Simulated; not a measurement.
**Si: pulling the crystal apart**

Aim: for Si, open the crystal across a (0 1 1) plane.

Computed with an electronic-structure code (DFT r2SCAN, scalar-relativistic, plane waves, PAW, unless a step's input says otherwise).

2 further runs of the same task are left out: 2 set aside as unsound or not needed. Runs told in other sessions of the task aren't counted.

**What is known from experiment.**

Raman lines of Si-III (BC8 silicon)

In Si-III, the body-centred cubic BC8 phase (space group $Ia\bar{3}$), each atom keeps four covalent neighbours in a distorted tetrahedron, and symmetry allows five Raman lines. The phase is metastable at ambient pressure, and the lines here come from material left by indentation, not from single crystals.

In nanoindented Si(100), micro-Raman spectra excited at 514.5 nm show Si-III peaks around $166$, $377$, $386$ and $438\ \mathrm{cm^{-1}}$ [1]. In micro-indented slices of lightly and heavily B-doped silicon, excited at 532 nm, peaks at $382$ and $435\ \mathrm{cm^{-1}}$ are assigned to the same phase [2]. The $382\ \mathrm{cm^{-1}}$ peak falls between the close pair of the first study and may be that pair unresolved; the upper lines differ by $3\ \mathrm{cm^{-1}}$.

Both sets of spectra also contain lines of Si-XII and Si-I [1, 2]. In the nanoindented samples the Si-I line is raised by compressive stress [1], which may also displace the Si-III lines. Against a static harmonic calculation, anharmonicity should lower the modes near $400\ \mathrm{cm^{-1}}$ by roughly a few $\mathrm{cm^{-1}}$, comparable to the differences between the two studies.

Sources

[1] "Carrier mediated reduction of stiffness in nanoindented crystalline Si(100)" (2016, arXiv:1605.03285)
[2] "Unveiling hole-facilitated amorphisation in pressure-induced phase transformation of silicon" (2024, arXiv:2412.04732)

The runs below aren't set against these values.

## (1) Starting point

The structure is cubic, space group Ia-3 (No. 206). The conventional cell has a = 6.647 Å, b = 6.647 Å, c = 6.647 Å, α = 90.00°, β = 90.00°, γ = 90.00°. Around Si (site symmetry 3) lie 4 Si at 2.32 to 2.39 Å.

Structure file:

```xyz
16
Lattice="-3.3236 3.3236 -3.3236 -3.3236 -3.3236 3.3236 0.0000 6.6472 6.6472" Properties=species:S:1:pos:R:3 pbc="T T T"
Si   -5.9779    0.6694    0.6694
Si   -2.6542    3.9930    3.9930
Si   -3.9930   -0.6694    3.9930
Si   -3.9930    5.9779    3.9930
Si   -2.6542    2.6542   -0.6694
Si   -2.6542    2.6542    5.9779
Si   -3.9930    0.6694   -0.6694
Si   -0.6694    3.9930    2.6542
Si   -3.9930    2.6542    2.6542
Si   -0.6694    5.9779    5.9779
Si   -2.6542    0.6694    2.6542
Si   -2.6542    7.3166    2.6542
Si   -3.9930    3.9930    0.6694
Si   -3.9930    3.9930    7.3166
Si   -2.6542   -0.6694    0.6694
Si   -5.9779    2.6542    3.9930
```

It is built from the cell relaxed beforehand with the same method (18.36 Å³/atom).

## (2) The reference: the undisturbed cell on the scan's mesh

The input, input.yaml:

```yaml
crystal:
  lattice:
    - [-3.3236145453, 3.3236145453, -3.3236145453]
    - [-3.3236145453, -3.3236145453, 3.3236145453]
    - [0.0, 6.6472290906, 6.6472290906]
  atoms:
    - { symbol: Si, position: [0.8993001741, 0.8993001741, 0.1006998259] }
    - { symbol: Si, position: [0.3993001741, 0.3993001741, 0.6006998259] }
    - { symbol: Si, position: [0.25, 0.9513996518, 0.25] }
    - { symbol: Si, position: [0.75, 0.4513996518, 0.75] }
    - { symbol: Si, position: [0.6493001741, 0.1493001741, 0.1493001741] }
    - { symbol: Si, position: [0.1493001741, 0.6493001741, 0.6493001741] }
    - { symbol: Si, position: [0.7013996518, 0.5, 0.0] }
    - { symbol: Si, position: [0.2013996518, 0.0, 0.5] }
    - { symbol: Si, position: [0.6006998259, 0.6006998259, 0.3993001741] }
    - { symbol: Si, position: [0.1006998259, 0.1006998259, 0.8993001741] }
    - { symbol: Si, position: [0.25, 0.5486003482, 0.25] }
    - { symbol: Si, position: [0.75, 0.0486003482, 0.75] }
    - { symbol: Si, position: [0.8506998259, 0.3506998259, 0.3506998259] }
    - { symbol: Si, position: [0.3506998259, 0.8506998259, 0.8506998259] }
    - { symbol: Si, position: [0.2986003482, 0.5, 0.0] }
    - { symbol: Si, position: [0.7986003482, 1.0, 0.5] }
basis:
  ecutwfc: 500
kpoints:
  mp_grid: { grid: [7, 7, 4] }
hamiltonian:
  xc: r2scan
scf:
  occupations: { method: gaussian, width: 0.15 }
output:
  forces: true
  stress: true
  eigenvalues: true
  write_density: true
  write_potential: true
  elf: true
  volumetric_format: npy
```

Command:

```
dft run input.yaml --threads 2 --pin off --max-ram 5120MiB --backend cpu --events-out ev --progress --plain --runs-dir out
```

What it wrote:

```text
Warning: RAYON_NUM_THREADS=2 ignored (pool sized by the plan → 2); use --threads N
Engine: dft, aarch64-unknown-linux-gnu
Pseudopotentials: kind: paw
Pseudopotential: Si, paw, valence charge 4, recommended cutoff 500 eV (meta_gga), Si.paw
Functional definition: r2SCAN
  parameter k0 = 0.174
  parameter k1 = 0.065
  parameter a1 = 4.9479
  exchange = r2scan_x(k0 = k0, k1 = k1, a1 = a1)
  correlation = r2scan_c
Crystal: 16 atoms, lattice volume = 293.712 Å³
Basis set: ecut = 500 eV, 7507 PW (Γ), exchange–correlation on 180×180×288 points (64 copies of the dense FFT grid, shifted against one another)
Bands: 48, of which v1, the nominal top of the filled ones, is band 32 counted from 1 (31 counted from 0)
Symmetry: 8 space group operations
Space group: Ia-3 (ITA 206), of the structure as read, at distance tolerance 6.6e-5 Å
k-points: 60 of 196
Non-local potential: Si, projectors of the file, l = 0: 2, l = 1: 2, l = 2: 2
PAW form: soft (Blöchl's): semilocal exchange-correlation on the pseudo side does not see the compensation charge
PAW frozen core: Si, regenerated for the run's functional (the file was generated under x = pbe(κ = 0.804, μ = 0.2195149727645171), c = pbe(β = 0.06672455060314922))
PAW one-centre angular grid: Si, 302 points (default); XC on 160 Gauss nodes
Initial density: superposition of atomic densities (neutral atoms: chi_scale 0, normalization atom), corrected by the library's trained network
Initial wavefunctions: pseudopotential atomic-orbital guess
Functional: x = r2scan, c = r2scan; τ floored in thin density (d = 2e-4 eV/Å³)
SCF iter   1: F=—  HF=-10221.929298 eV  |F-HF|=—  |Δ(HF+E_count)|=         —  Δρ=4.88e-3  dr2=6.42e-2  dr2_τ=9.75e-2  ethr=1.77e-3  ⟨swp⟩=8.9  Hψ=15417  notcnv=0
preconditioner: auto → Kerker (q_TF=auto, 2.116 Å⁻¹)  [metal: Δε(μ)=0.188 eV  Ē_g=8.262 eV  σ=0.150 eV  W_gap=0.49  n_scr=42 (ndim 8)  ℏωp=17.3 eV  f_vac=0.000  D(μ)=0.63/eV (n_scr^D=0)]
SCF iter   2: F=—  HF=-10222.091772 eV  |F-HF|=—  |Δ(HF+E_count)|=   1.62e-1  Δρ=3.33e-3  dr2=2.94e-2  dr2_τ=8.01e-5  ethr=1.00e-4  ⟨swp⟩=2.0  Hψ=5271  notcnv=0  defer=3
SCF iter   3: F=—  HF=-10222.089962 eV  |F-HF|=—  |Δ(HF+E_count)|=   1.81e-3  Δρ=5.57e-4  dr2=6.91e-4  dr2_τ=1.97e-5  ethr=4.59e-5  ⟨swp⟩=3.0  Hψ=4321  notcnv=0  defer=3
SCF iter   4: F=—  HF=-10222.090568 eV  |F-HF|=—  |Δ(HF+E_count)|=   6.06e-4  Δρ=1.89e-4  dr2=9.40e-5  dr2_τ=5.77e-7  ethr=1.08e-6  ⟨swp⟩=2.1  Hψ=3962  notcnv=0  defer=3
SCF iter   5: F=—  HF=-10222.090707 eV  |F-HF|=—  |Δ(HF+E_count)|=   1.40e-4  Δρ=3.96e-5  dr2=4.13e-6  dr2_τ=2.87e-8  ethr=1.47e-7  ⟨swp⟩=2.0  Hψ=4277  notcnv=0  defer=3
SCF iter   6: F=—  HF=-10222.090711 eV  |F-HF|=—  |Δ(HF+E_count)|=   3.63e-6  Δρ=9.52e-6  dr2=1.98e-7  dr2_τ=2.82e-9  ethr=6.45e-9  ⟨swp⟩=2.0  Hψ=4278  notcnv=0  defer=3
SCF iter   7: F=-10222.090711 eV  HF=-10222.090711 eV  |F-HF|=1.31e-8  |Δ(HF+E_count)|=   2.61e-7  Δρ=2.35e-6  dr2=1.08e-8  dr2_τ=1.86e-10  ethr=1.56e-10  ⟨swp⟩=15.4  Hψ=22313  notcnv=0
SCF 1 converged in 7 iterations: F = -10222.090711 eV  dr2 = 1.08e-8
SCF converged after 7 iterations
Free energy (F): -10222.090711 eV
Harris-Foulkes:  -10222.090711 eV  (|F-HF|=1.31e-8)
Internal energy: -10222.083351 eV  (E = F + TS)
E sigma→0 (E₀):  -10222.087031 eV
Entropy (-TS):   -0.007360 eV (-0.460 meV/atom)
Fermi energy:    7.528646 eV
--- Per-component energies (eV) ---
  E_band       = 117.616124
  E_kinetic    = 647.558905
  E_local      = -279.555204  (includes V_loc(G=0)·N_el)
  E_nonlocal   = 398.354421
  E_hartree    = 77.865882
  E_xc         = -824.867562
  E_vxc        = -796.762150  (∫ρ·V_xc dr)
  E_paw        = -8310.808505  (= ΣΔE_a)
  E_vpaw       = -38.635673  (= ΣTr[D̂ρ^β])
  E_aug_tail   = 0.000073  (compensation charges beyond the density's cutoff)
  E_vtau       = 30.923238  (kinetic-family band-sum trace: ∫τ·v_τ [+ j·A + Jᵃ·Aᵃ] dr)
  E_ewald      = -1929.408435
  E_core_change = -1.222928  (= ΣΔE_core)
  E_smearing   = -0.007360  (= −TS)
  E_closure    = 0.000000  (closes the sum)
  Σ components = -10222.090711   (vs F -10222.090711, Δ=0.00e0)
--- Forces (eV/Å), atoms counted from 1 ---
  atom   1  Si     0.00568096     0.00359088     0.00621860
  atom   2  Si     0.00568096     0.00359088     0.00621860
  atom   3  Si    -0.00468378    -0.00386295     0.00281777
  atom   4  Si    -0.00468378    -0.00386295     0.00281777
  atom   5  Si     0.00568096    -0.00359088    -0.00621860
  atom   6  Si     0.00568096    -0.00359088    -0.00621860
  atom   7  Si    -0.00468378     0.00386295    -0.00281777
  atom   8  Si    -0.00468378     0.00386295    -0.00281777
  atom   9  Si    -0.00568096    -0.00359088    -0.00621860
  atom  10  Si    -0.00568096    -0.00359088    -0.00621860
  atom  11  Si     0.00468378     0.00386295    -0.00281777
  atom  12  Si     0.00468378     0.00386295    -0.00281777
  atom  13  Si    -0.00568096     0.00359088     0.00621860
  atom  14  Si    -0.00568096     0.00359088     0.00621860
  atom  15  Si     0.00468378    -0.00386295     0.00281777
  atom  16  Si     0.00468378    -0.00386295     0.00281777
  max |Σ_I F_I| component: 1.11e-16 eV/Å
--- Stress (GPa, compression-positive) ---
        0.021515       0.000000       0.000000
        0.000000       0.007184      -0.004862
        0.000000      -0.004862       0.021839
  P = ⅓ Tr σ = 0.0168 GPa (0.168 kbar)
--- Band table (eV; the first three rows and the last of 60) ---
  k-point 0: bands = ["-5.8046", "-4.2369", "-4.2369", "-1.9251", "-1.9251", "-1.2293", "-0.9151", "-0.9148", "-0.9146", "-0.1508", "-0.1508", "0.7729", "0.7730", "0.7731", "2.2995", "2.2995", "2.3016", "2.3016", "2.9747", "2.9747", "3.2845", "3.2847", "3.2848", "4.6824", "4.6824", "5.1834", "5.1834", "5.9448", "5.9448", "6.0673", "6.0673", "6.5332", "8.0656", "8.0656", "9.3625", "9.3625", "9.3626", "9.8024", "9.8024", "9.9124", "9.9124", "11.4030", "11.4030", "11.4381", "11.4382", "11.4383", "12.4289", "12.4289"]
  k-point 1: bands = ["-5.7045", "-4.9127", "-3.4008", "-1.8833", "-1.8005", "-1.6103", "-1.2854", "-1.1446", "-0.6732", "-0.2858", "0.0440", "0.6211", "0.9559", "1.1593", "1.7654", "2.1848", "2.4385", "2.4941", "2.5561", "3.5652", "3.6493", "3.6805", "3.8240", "3.9277", "4.3538", "5.1116", "5.2715", "5.4987", "5.6962", "5.7314", "6.3356", "6.3661", "8.0554", "8.5281", "9.3238", "9.4348", "9.8105", "9.9264", "10.1349", "10.4764", "10.6256", "10.6889", "10.7790", "10.9129", "11.0825", "12.3226", "12.5389", "12.6221"]
  k-point 2: bands = ["-5.4055", "-5.4055", "-2.4604", "-2.4604", "-1.6783", "-1.6783", "-1.5207", "-1.5207", "-0.4341", "-0.4341", "0.3194", "0.3194", "1.3057", "1.3057", "1.9528", "1.9528", "2.1669", "2.1669", "3.0736", "3.0736", "4.0938", "4.0938", "4.4166", "4.4166", "4.7125", "4.7125", "4.9704", "4.9704", "4.9958", "4.9958", "6.3402", "6.3402", "9.1224", "9.1224", "9.2495", "9.2495", "9.6787", "9.6787", "10.5185", "10.5185", "10.9051", "10.9051", "11.0234", "11.0234", "11.2828", "11.2828", "12.2214", "12.2214"]
  k-point 59: bands = ["-4.5520", "-3.8547", "-3.6934", "-3.2492", "-3.1726", "-2.4681", "-1.6554", "-1.5654", "-1.4227", "-1.0083", "-0.2748", "-0.2601", "1.4472", "1.4648", "1.9902", "3.2196", "3.2217", "3.4523", "3.9217", "4.2581", "4.3931", "4.4427", "4.7157", "5.0186", "5.1839", "5.1916", "5.3227", "6.1408", "6.6023", "6.7111", "7.2752", "7.3603", "7.6983", "8.0622", "8.3505", "9.1434", "9.4778", "9.6422", "9.7551", "9.9334", "10.2066", "10.4673", "10.6358", "10.9450", "11.1049", "11.2600", "11.2699", "11.3529"]
```

It took 62 s on 2 threads of Arm Neoverse V2, shared host; peak memory 1.6 GiB.

Density in a lattice plane of the grid's cell (edges 5.76 and 9.40 Å, at 0.500 of the third edge), which holds Si.

Ten even steps from '0' (0.06 e/Å³) to '9' (0.59 e/Å³):
```
01353466754641
00134322368731
00011000258741
10000000255553
32111012452156
64343334675478
55678656654445
34578645531112
11234578620000
00001479741000
10000268754321
32111355468754
55444566568765
68745764333434
36512542101112
13555520000000
01478520001100
01378632234310
01464576643531
01430289820341
```
Columns run along the first of these edges and rows up along the second, over one cell in 14 and 20 even steps from the bottom left corner. Atoms in the plane (fractional): Si at (0.70, 0.00), Si at (0.30, 0.00).

ELF in the same plane.

Ten even steps from ' ' (0.06) to '@' (0.94):
```
  --**++::::##@@%%====**##--
  ..==**++====++**%%@@@@%%--
    ..::::..  ..==%%@@@@##--
::            ..++****++====
##==::::::::--++%%**----++%%
@@**++####****%%@@@@++==%%@@
%%**##@@@@%%==##@@%%##**%%@@
##**%%@@@@##::==**++--::==**
--++**####**##%%%%++..    ..
......::--**@@@@@@**--::....
--..    ..++%%%%##**####**++
##**==::--++**==::##@@@@%%**
%%@@%%**##%%@@##==%%@@@@##**
@@@@%%==++@@@@%%****####++**
##%%++----**%%++--::::::::==
::====++****++..            
  --##@@@@%%==..  ..::::..  
  --%%@@@@%%**++====++**==..
  --##**====%%@@##::::++**--
..==**::++::%%@@%%::++::**==
```
Columns run along the first of these edges and rows up along the second, over one cell in 14 and 20 even steps from the bottom left corner. Atoms in the plane (fractional): Si at (0.70, 0.00), Si at (0.30, 0.00).

Both are smooth fields of the valence electrons: close to the nuclei they are not physical.

Maxima of ELF outside the ion cores: 0.95 on the Si–Si line, 1.1 Å from Si.

The cell is repeated 2 times, 16 atoms in all. The reference gives a free energy of -10222.0907 eV, pressure 0.02 GPa, largest force 0.009 eV/Å and gap on the mesh none (metal).

## (3) The scan: pulling the crystal apart

The cut lies on the cell's a–b face, a (0 1 1) plane of area 31.24 Å², between layers 0.95 Å apart (Si below, Si above); the cell is 9.4 Å thick. Vector c is lengthened by d along the normal with the atoms' Cartesian places fixed: one unrelaxed cut per cell.

(Part 1 of 2 ends here.)
